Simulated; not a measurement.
# GaBHCl (triplet): trial inputs and their diagnosis at distance Ga2–Cl3 = 1.919 Å

2 inputs are run for GaBHCl (triplet) as typed; the log has to tell whether the result can be used and what must change.

Method: the settings change from run to run; program: unnamed code, Gaussian basis.

40 further runs of the same task are left out: 1 for a known fault of the program, 34 that didn't finish, 5 set aside as unsound or not needed.

### 1 The system

The geometry derives from a PBE0/def2-TZVP stationary point (not a proven minimum). One bond is set to the value named and the two fragments are kept rigid. No spin-orbit coupling is included. 

4 atoms, charge 0, spin multiplicity 3.

Atoms are counted from 1 here; the program's logs count them from 0.

Bond lengths: B1–Ga2 1.909 Å, B1–H4 1.183 Å, Ga2–Cl3 1.919 Å. Angles: Ga2–B1–H4 148.6°, B1–Ga2–Cl3 161.5°.

### 2 Input 1

in.yaml

```yaml
crystal:
  periodic: [false, false, false]
  atoms:
    - {symbol: B, position_ang: [0.000000, -0.347950, 2.238876]}
    - {symbol: Ga, position_ang: [0.000000, 0.093005, 0.381936]}
    - {symbol: Cl, position_ang: [0.000000, -0.077331, -1.529489]}
    - {symbol: H, position_ang: [0.000000, 0.018591, 3.364063]}
basis:
  gaussian: {orbitals: STO-3G}
magnetization: {spin_polarized: false, initial_magnetization: 2}
correlation: {method: sc_nevpt2, electrons: outside_noble_gas, active_space: {window: {electrons: 4, orbitals: 4}, states: [{multiplicity: 3, irrep: Sigma, weights: [1]}]}}
accuracy: high
```

Launch:

```console
$ dft run in.yaml --threads 1 --pin off --events-out ev --progress --plain --max-ram 2393MiB
```

Standard output:

```text
Functional definition: HF
  name "HF"
  cite "Fock, Z. Phys. 61, 126 (1930) doi:10.1007/BF01340294"
  parent pbe
  exchange = exact_x
  correlation = 0
the irreps are read with x along [0.000, 1.000, 0.000], y along [0.000, 0.000, 1.000] and z along [1.000, 0.000, 0.000] of the geometry given
515 factors; integrals over basis functions are off by at most 1.0e-8 eV
mean field evaluation 1: about -64771.6419 eV, gradient 1.6e1 eV
mean field evaluation 2: about -64771.6817 eV, gradient 1.6e1 eV
mean field evaluation 4: about -64773.1758 eV, gradient 3.2e0 eV
mean field evaluation 8: about -64773.2758 eV, gradient 2.0e-1 eV
mean field evaluation 16: about -64773.2898 eV, gradient 3.4e-6 eV
mean field evaluation 32: about -64773.5780 eV, gradient 1.3e-8 eV
mean field evaluation 64: about -64773.4199 eV, gradient 4.4e-2 eV
mean field evaluation 96: about -64771.4225 eV, gradient 1.7e1 eV
mean field evaluation 128: about -64773.5768 eV, gradient 3.3e-2 eV
mean field evaluation 160: about -64773.5440 eV, gradient 2.9e-1 eV
mean field evaluation 192: about -64769.3941 eV, gradient 7.0e0 eV
mean field evaluation 224: about -64773.5805 eV, gradient 3.9e-4 eV
mean field evaluation 256: about -64773.3859 eV, gradient 5.7e-2 eV
mean field -64773.57798134 eV, -2380.3850857060 hartree, gradient 8.4e-8 eV, S^2 2.000000; 18 other end points of the search recorded, 0 dependent functions left out
reference -64773.57798134 eV, -2380.3850857060 hartree; 28, 26 occupied and 5, 7 virtual orbitals, 515 factors
Error: the irrep Sigma is not accepted for these orbitals, which take A', A'', or 1 to 2
```

Wall time 7 s (1 thread of AMD EPYC 7R43, shared host).

What is wrong: The run stopped with an error. The symmetry label isn't in the molecule's group. Cure: name an irrep that the log lists.

### 3 Input 2

in.yaml

```yaml
crystal:
  periodic: [false, false, false]
  atoms:
    - {symbol: B, position_ang: [0.000000, -0.347950, 2.238876]}
    - {symbol: Ga, position_ang: [0.000000, 0.093005, 0.381936]}
    - {symbol: Cl, position_ang: [0.000000, -0.077331, -1.529489]}
    - {symbol: H, position_ang: [0.000000, 0.018591, 3.364063]}
basis:
  gaussian: {orbitals: STO-3G}
magnetization: {spin_polarized: false, initial_magnetization: 2}
correlation: {method: sc_nevpt2, electrons: outside_noble_gas, active_space: {window: {electrons: 4, orbitals: 4}, places: [1, 2]}}
```

The command is unchanged.

Standard output:

```text
Error: invalid value for `correlation.active_space`: name one of window, places and ras
```

Wall time 0.03 s (1 thread of AMD EPYC 7R43, shared host).

What is wrong: The run was refused. The active space is defined twice. To mend it, keep one definition.

### 4 Summary

```
input               level                ended                                             cause    time
    1  NEVPT2(4,4)/STO-3G  stopped by an error  the symmetry label isn't in the molecule's group     7 s
    2  NEVPT2(4,4)/STO-3G              refused                 the active space is defined twice  0.03 s
```

1 stopped by an error, 1 refused.
